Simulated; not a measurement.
# ZnS (zincblende type): testing the settings of Wannier runs

Which of these Wannier inputs for ZnS (zincblende type) end well? Each is run as it stands.

Program: an electronic-structure code. Level of theory: plane waves, PAW; the settings change from run to run, as each input shows. These are calculated values, not measurements.

1 further run of the same task is left out (it didn't finish).

**Experimental background.**

X-ray diffraction on polycrystalline, (111)-oriented films evaporated onto glass gives an average cubic lattice constant of $0.5407$ nm [2]. Zn K-edge EXAFS on a commercial powder gives a first-shell Zn–S distance of $2.34$ Å [6], which matches the bond length implied by that lattice constant.

Two optical gaps come from Tauc plots of thin films: $3.75$ eV at room temperature for a film made by decomposing a spin-coated xanthate at 250 °C, which its source regards as the expected bulk value [3], and $3.54$ eV for the evaporated films [2]. The usual room-temperature gap is about $3.7$ eV, so the second is somewhat low.

At the Zn K edge, a ground natural sphalerite has its first-derivative edge energy at $9662.0$ eV, with the Zn foil set to 9659 eV [4]. An Fe-bearing natural crystal with ZnO and ZnCO$_3$ inclusions shows features at $9662.6$ and $9665.2$ eV, assigned mainly to ZnS by comparison with reference spectra [5]. Their separation, $2.6$ eV, is less sensitive to the energy calibration than the absolute positions, but the upper feature shifts to higher energy at some spots of the crystal.

Photoemission gives a Zn $2p_{3/2}$ binding energy of $1022.2$ eV and a $2p$ spin–orbit splitting of $23.2$ eV [3]. Cd lines are reported alongside them, so both values may belong to a mixed Cd–Zn sulfide film.

The most doubtful value is the formation enthalpy at 298 K, $-190.7 \pm 0.8$ kJ/mol, from dissolution calorimetry on bulk pieces [1]. The reference value listed in the same source is $-207 \pm 4$ kJ/mol, a discrepancy far beyond the quoted uncertainties.

Sources

[1] "Observation of Negative Surface and Interface Energies of Quantum Dots" (2022, arXiv:2210.16616)
[2] "Effect of the Source toSubstrate Distance on Structural, Optoelectronic, and Thermoelectric Properties of Zinc Sulfide Thin Films" (2024, arXiv:2404.02404)
[3] "The deposition of thin films of cadmium zinc sulfide Cd1−xZnxS at 250 °C from spin-coated xanthato complexes: a potential route to window layers for photovoltaic cells" (2017, doi:10.1007/s10853-017-1872-1)
[4] "Zinc K-edge XANES spectroscopy of mineral and organic standards" (2019, doi:10.1107/S160057751900540X)
[5] "Combined micro X-ray absorption and fluorescence spectroscopy to map phases of complex systems: the case of sphalerite" (2019, doi:10.1038/s41598-019-55347-9)
[6] "The Critical Role of Thioacetamide Concentration in the Formation of ZnO/ZnS Heterostructures by Sol-Gel Process" (2018, doi:10.3390/nano8020055)

The runs below aren't set against these values.

## 1. The structure to begin with

The structure is cubic, space group F-43m (No. 216). The conventional cell has a = 5.388 Å, b = 5.388 Å, c = 5.388 Å, α = 90.00°, β = 90.00°, γ = 90.00°. Zn (site symmetry -43m) is surrounded by 4 S at 2.33 Å. S (site symmetry -43m) is surrounded by 4 Zn at 2.33 Å.

As a file:

```cif
data_structure
_symmetry_space_group_name_H-M 'F-43m'
_symmetry_Int_Tables_number 216
_cell_length_a 5.3882
_cell_length_b 5.3882
_cell_length_c 5.3882
_cell_angle_alpha 90.000
_cell_angle_beta 90.000
_cell_angle_gamma 90.000
_cell_volume 156.43
loop_
_atom_site_label
_atom_site_type_symbol
_atom_site_symmetry_multiplicity
_atom_site_Wyckoff_symbol
_atom_site_fract_x
_atom_site_fract_y
_atom_site_fract_z
_atom_site_occupancy
Zn1 Zn 4 a 0.00000 0.00000 0.00000 1
S1 S 4 d 0.25000 0.25000 0.75000 1
```

Cell and atoms come from an earlier r2SCAN relaxation.

## 2. Try 1

The input, input.yaml:

```yaml
crystal:
  lattice:
    - [0.0, 2.6940858343, 2.6940858343]
    - [2.6940858343, 0.0, 2.6940858343]
    - [2.6940858343, 2.6940858343, 0.0]
  atoms:
    - { symbol: Zn, position: [0.0, 0.0, 0.0] }
    - { symbol: S, position: [0.25, 0.25, 0.25] }
kpoints:
  mp_grid: { grid: [6, 6, 6] }
  band_path:
    path:
      - [[0.0, 0.0, 0.0], [-0.5, -0.5, -1.037860548998e-33], [-0.375, -0.375, 0.25]]
      - [[-0.375, 2.90583890163e-17, 0.375], [0.0, 0.0, 0.0], [-4.187404962937e-18, -4.187404962937e-18, 0.5], [-0.5, -0.25, 0.25], [-0.5, -0.5, -1.037860548998e-33]]
    npoints: 10
hamiltonian:
  xc: pbe
scf:
  occupations: { method: fixed }
  n_extra_bands: 6
output:
  forces: false
  stress: false
  eigenvalues: true
  wannier:
    kmesh: [1, 1, 1]
    projections: [{ species: Zn, l: d, shell: 3 }]
    minimise: true
    write_hr: true
    conv_tol: 1.0e-08
    max_iter: 1000
```

Launch:

```sh
$ dft run input.yaml --threads 4 --pin off --max-ram 3686MiB --backend cpu --events-out ev --progress --plain --runs-dir out
```

The program printed, cut to the lines that bear on the results:

```text
Warning: RAYON_NUM_THREADS=4 ignored (pool sized by the plan → 4); use --threads N
scf.n_extra_bands = 6 over 9 filled bands (N_el = 18.0): the run solves 15 bands
[...]
Pseudopotentials: kind: paw
Pseudopotential: Zn, paw, valence charge 12, recommended cutoff 420 eV (normal), Zn.paw
Pseudopotential: S, paw, valence charge 6, recommended cutoff 420 eV (normal), S.paw
Functional definition: PBE
[...]
Crystal: 2 atoms, lattice volume = 39.108 Å³
Basis set: ecut = 420 eV, 749 PW (Γ)
Bands: 15, of which v1, the nominal top of the filled ones, is band 9 counted from 1 (8 counted from 0)
Symmetry: 24 space group operations
Space group: F-43m (ITA 216), of the structure as read, at distance tolerance 3.4e-5 Å
k-points: 16 of 216 (time reversal used)
[...]
SCF iter   1: F=—  HF=-4222.722684 eV  |F-HF|=—  |Δ(HF+E_count)|=         —  Δρ=4.96e-4  dr2=1.06e-4  ethr=1.77e-3  ⟨swp⟩=4.8  Hψ=1197  notcnv=0  defer=60
[...]
SCF iter   6: F=-4222.722839 eV  HF=-4222.722839 eV  |F-HF|=2.77e-8  |Δ(HF+E_count)|=   6.84e-7  Δρ=6.72e-6  dr2=1.20e-8  ethr=5.56e-10  ⟨swp⟩=6.1  Hψ=1211  notcnv=0
[...]
NSCF: frozen V_eff on 62 k-points
NSCF: frozen V_eff on 1 k-points
SCF converged after 6 iterations
Free energy (F): -4222.722839 eV
[...]
E sigma→0 (E₀):  -4222.722839 eV
Fermi energy:    5.904339 eV
[...]
--- Band table (eV; the first three rows and the last of 16) ---
  k-point 0: bands = ["-7.3005", "-0.4678", "-0.4678", "-0.4678", "0.0430", "0.0430", "5.9043", "5.9043", "5.9043", "8.0510", "12.2654", "12.2654", "12.2654", "17.5285", "17.5285"]
[...]
Wannier search: line search 1 of at most 1000: gauge-dependent spread (as the search counts it) 0.0435700 Å², largest recent change 0.0e0 Å² and fall left 1.5e-22 Å² against conv_tol 1.0e-8 Å², 0 stops escaped
```

It took 0.78 s on 4 threads of Arm Neoverse V2, shared host; peak memory 0.28 GiB.

wannier.win names the bands that the functions span: combinations of 1-6 (counted from 1; 9 are filled). Combinations are drawn from entangled bands, so such a model needn't follow any one band.

The head of wannier.spreads.toml:

```toml
omega_i_ang2 = 1.4964486961576642
omega_d_ang2 = 0.005064033561332686
omega_od_ang2 = 0.02523338072829816
omega_total_ang2 = 1.526746110447295
least_projectability = 0.9435929559187093
b_vectors_match_mmn = true
n_iter = 25
converged = true
rejected_fitted_steps = 0
```

The functions (centres in Å, on-site energies from the top of the filled bands):

| n | x | y | z | spread (Å²) | on-site (eV) | nearest atoms | distance (Å) |
| --- | --- | --- | --- | --- | --- | --- | --- |
| 1 | 0.010 | -0.002 | 0.007 | 0.296 | -6.118 | Zn1 | 0.01 |
| 2 | -0.021 | 0.010 | -0.019 | 0.329 | -6.298 | Zn1 | 0.03 |
| 3 | 0.008 | -0.002 | 0.014 | 0.302 | -6.147 | Zn1 | 0.02 |
| 4 | -0.006 | -0.016 | -0.005 | 0.304 | -6.163 | Zn1 | 0.02 |
| 5 | 0.008 | 0.008 | 0.000 | 0.295 | -6.114 | Zn1 | 0.01 |

Along the path each interpolated band stays within 0.13, 0.13, 0.13, 0.08, 0.08 eV of the nearest computed level, from the lowest band up.

What is wrong: The run ends without an error, but its result can't be used. The Wannier mesh is a single point. To mend it, use at least a few divisions an axis.

## 3. Try 2

input.yaml: that of step 2 with these lines changed.

```diff
@@ -25,4 +25,4 @@
   wannier:
-    kmesh: [1, 1, 1]
-    projections: [{ species: Zn, l: d, shell: 3 }]
+    kmesh: [4, 4, 4]
+    projections: [{ species: S, l: s, shell: 3 }, { species: S, l: p, shell: 3 }]
     minimise: true
```

Launch:

```sh
$ dft run input.yaml --threads 4 --pin off --max-ram 3686MiB --backend cpu --events-out ev --progress --plain --runs-dir out
```

The program printed, cut to the lines that bear on the results:

```text
Warning: RAYON_NUM_THREADS=4 ignored (pool sized by the plan → 4); use --threads N
scf.n_extra_bands = 6 over 9 filled bands (N_el = 18.0): the run solves 15 bands
[...]
[... 4 set-up lines as earlier in the session ...]
[...]
Crystal: 2 atoms, lattice volume = 39.108 Å³
Basis set: ecut = 420 eV, 749 PW (Γ)
Bands: 15, of which v1, the nominal top of the filled ones, is band 9 counted from 1 (8 counted from 0)
[... 2 set-up lines as earlier in the session ...]
k-points: 16 of 216 (time reversal used)
[...]
SCF iter   1: F=—  HF=-4222.722684 eV  |F-HF|=—  |Δ(HF+E_count)|=         —  Δρ=4.96e-4  dr2=1.06e-4  ethr=1.77e-3  ⟨swp⟩=4.8  Hψ=1197  notcnv=0  defer=60
[...]
SCF iter   6: F=-4222.722839 eV  HF=-4222.722839 eV  |F-HF|=2.77e-8  |Δ(HF+E_count)|=   6.84e-7  Δρ=6.72e-6  dr2=1.20e-8  ethr=5.56e-10  ⟨swp⟩=6.1  Hψ=1211  notcnv=0
[...]
NSCF: frozen V_eff on 62 k-points
NSCF: frozen V_eff on 10 k-points
the Wannier pass solved 10 of the 64 points of its mesh, and has the states at the others by symmetry: states obtained by the crystal's operations at points that were solved too leave a residual of 2.97e-13 eV (read by the count's bands and the next), within 6.67e-6 eV
SCF converged after 6 iterations
Free energy (F): -4222.722839 eV
[...]
E sigma→0 (E₀):  -4222.722839 eV
Fermi energy:    5.904339 eV
[...]
--- Band table (eV; the first three rows and the last of 16) ---
  k-point 0: bands = ["-7.3005", "-0.4678", "-0.4678", "-0.4678", "0.0430", "0.0430", "5.9043", "5.9043", "5.9043", "8.0510", "12.2654", "12.2654", "12.2654", "17.5285", "17.5285"]
[...]
Wannier search: line search 1 of at most 1000: gauge-dependent spread (as the search counts it) 1.8387814 Å², largest recent change 1.1e-1 Å² and fall left 2.0e-4 Å² against conv_tol 1.0e-8 Å², 0 stops escaped
```

Wall time 0.9 s (4 threads of Arm Neoverse V2, shared host); peak memory 0.28 GiB.

wannier.win names the bands that the functions span: 1, combinations of 2-9 (counted from 1; 9 are filled). Combinations are drawn from entangled bands, so such a model needn't follow any one band.

The head of wannier.spreads.toml:

```toml
omega_i_ang2 = 6.922109428033785
omega_d_ang2 = 0.006683994871293083
omega_od_ang2 = 0.4337119312865199
omega_total_ang2 = 7.362505354191598
least_projectability = 0.7312586107816531
b_vectors_match_mmn = true
n_iter = 20
converged = true
rejected_fitted_steps = 1
```

The functions (centres in Å, on-site energies from the top of the filled bands):

| n | x | y | z | spread (Å²) | on-site (eV) | nearest atoms | distance (Å) |
| --- | --- | --- | --- | --- | --- | --- | --- |
| 1 | 0.966 | 1.728 | 1.728 | 1.841 | -4.918 | S2 | 0.66 |
| 2 | 1.728 | 1.728 | 0.966 | 1.841 | -4.918 | S2 | 0.66 |
| 3 | 0.966 | 0.966 | 0.966 | 1.841 | -4.918 | S2 | 0.66 |
| 4 | 1.728 | 0.966 | 1.728 | 1.841 | -4.918 | S2 | 0.66 |

Along the path each interpolated band stays within 0.02, 0.24, 0.10, 0.05 eV of the nearest computed level, from the lowest band up.

## 4. Try 3

input.yaml: that of step 3 with these lines changed.

```diff
@@ -25,7 +25,7 @@
   wannier:
-    kmesh: [4, 4, 4]
-    projections: [{ species: S, l: s, shell: 3 }, { species: S, l: p, shell: 3 }]
+    kmesh: [6, 6, 6]
+    projections: [{ species: Zn, l: d, shell: 3 }]
     minimise: true
     write_hr: true
-    conv_tol: 1.0e-08
+    conv_tol: 0.001
     max_iter: 1000
```

Launch:

```sh
$ dft run input.yaml --threads 4 --pin off --max-ram 3686MiB --backend cpu --events-out ev --progress --plain --runs-dir out
```

The program printed, cut to the lines that bear on the results:

```text
Warning: RAYON_NUM_THREADS=4 ignored (pool sized by the plan → 4); use --threads N
scf.n_extra_bands = 6 over 9 filled bands (N_el = 18.0): the run solves 15 bands
[...]
[... 4 set-up lines as earlier in the session ...]
[...]
Crystal: 2 atoms, lattice volume = 39.108 Å³
Basis set: ecut = 420 eV, 749 PW (Γ)
Bands: 15, of which v1, the nominal top of the filled ones, is band 9 counted from 1 (8 counted from 0)
[... 2 set-up lines as earlier in the session ...]
k-points: 16 of 216 (time reversal used)
[...]
SCF iter   1: F=—  HF=-4222.722684 eV  |F-HF|=—  |Δ(HF+E_count)|=         —  Δρ=4.96e-4  dr2=1.06e-4  ethr=1.77e-3  ⟨swp⟩=4.8  Hψ=1197  notcnv=0  defer=60
[...]
SCF iter   6: F=-4222.722839 eV  HF=-4222.722839 eV  |F-HF|=2.77e-8  |Δ(HF+E_count)|=   6.84e-7  Δρ=6.72e-6  dr2=1.20e-8  ethr=5.56e-10  ⟨swp⟩=6.1  Hψ=1211  notcnv=0
[...]
NSCF: frozen V_eff on 62 k-points
NSCF: frozen V_eff on 19 k-points
the Wannier pass solved 19 of the 216 points of its mesh, and has the states at the others by symmetry: states obtained by the crystal's operations at points that were solved too leave a residual of 1.99e-13 eV (read by the count's bands and the next), within 6.67e-6 eV
SCF converged after 6 iterations
Free energy (F): -4222.722839 eV
[...]
E sigma→0 (E₀):  -4222.722839 eV
Fermi energy:    5.904339 eV
[...]
--- Band table (eV; the first three rows and the last of 16) ---
  k-point 0: bands = ["-7.3005", "-0.4678", "-0.4678", "-0.4678", "0.0430", "0.0430", "5.9043", "5.9043", "5.9043", "8.0510", "12.2654", "12.2654", "12.2654", "17.5285", "17.5285"]
[...]
Wannier search: line search 1 of at most 1000: gauge-dependent spread (as the search counts it) 0.2019651 Å², largest recent change 9.0e-3 Å² and fall left 3.4e-6 Å² against conv_tol 1.0e-3 Å², 0 stops escaped
WARN: <dir> 72 periodic images of 72 elements of H(R) lie 4.88e-4 to 1.95e-3 Å beyond their element's nearest image, near the 9.77e-4 Å window within which an element is shared among its images; whether they share it moves the interpolated H(k) by 3.0e-3 eV (Frobenius norm, root mean [...]
```

It took 1.1 s on 4 threads of Arm Neoverse V2, shared host; peak memory 0.29 GiB.

wannier.win names the bands that the functions span: combinations of 2-9 (counted from 1; 9 are filled). Combinations are drawn from entangled bands, so such a model needn't follow any one band.

The head of wannier.spreads.toml:

```toml
omega_i_ang2 = 4.490964995457794
omega_d_ang2 = 0.008582773438452066
omega_od_ang2 = 0.14352452418539252
omega_total_ang2 = 4.643072293081639
least_projectability = 0.8178837098711587
b_vectors_match_mmn = true
n_iter = 16
converged = true
rejected_fitted_steps = 0
```

The functions (centres in Å, on-site energies from the top of the filled bands):

| n | x | y | z | spread (Å²) | on-site (eV) | nearest atoms | distance (Å) |
| --- | --- | --- | --- | --- | --- | --- | --- |
| 1 | 0.000 | 0.000 | 0.000 | 0.586 | -5.951 | Zn1 | 0.00 |
| 2 | -0.077 | 0.038 | -0.038 | 1.157 | -6.071 | Zn1 | 0.09 |
| 3 | 0.039 | -0.077 | -0.039 | 1.157 | -6.071 | Zn1 | 0.09 |
| 4 | 0.000 | 0.000 | 0.000 | 0.586 | -5.951 | Zn1 | 0.00 |
| 5 | 0.039 | 0.040 | 0.077 | 1.157 | -6.071 | Zn1 | 0.09 |

Along the path each interpolated band stays within 0.04, 0.01, 0.09, 0.01, 0.09 eV of the nearest computed level, from the lowest band up.

## 5. How the runs ended

```tsv
try	settings	ended	result	fault	time
1	PBE, 5 functions, 1×1×1	converged	spread 1.53 Å²	the Wannier mesh is a single point	0.78 s
2	PBE, 4 functions, 4×4×4	converged	spread 7.36 Å²		0.9 s
3	PBE, 5 functions, 6×6×6	converged	spread 4.64 Å²		1.1 s
```

In words: 3 converged. Over the sound inputs the mean spread of a function spans 0.93 to 1.84 Å². These values shouldn't be quoted for the material: the settings weren't chosen for accuracy.
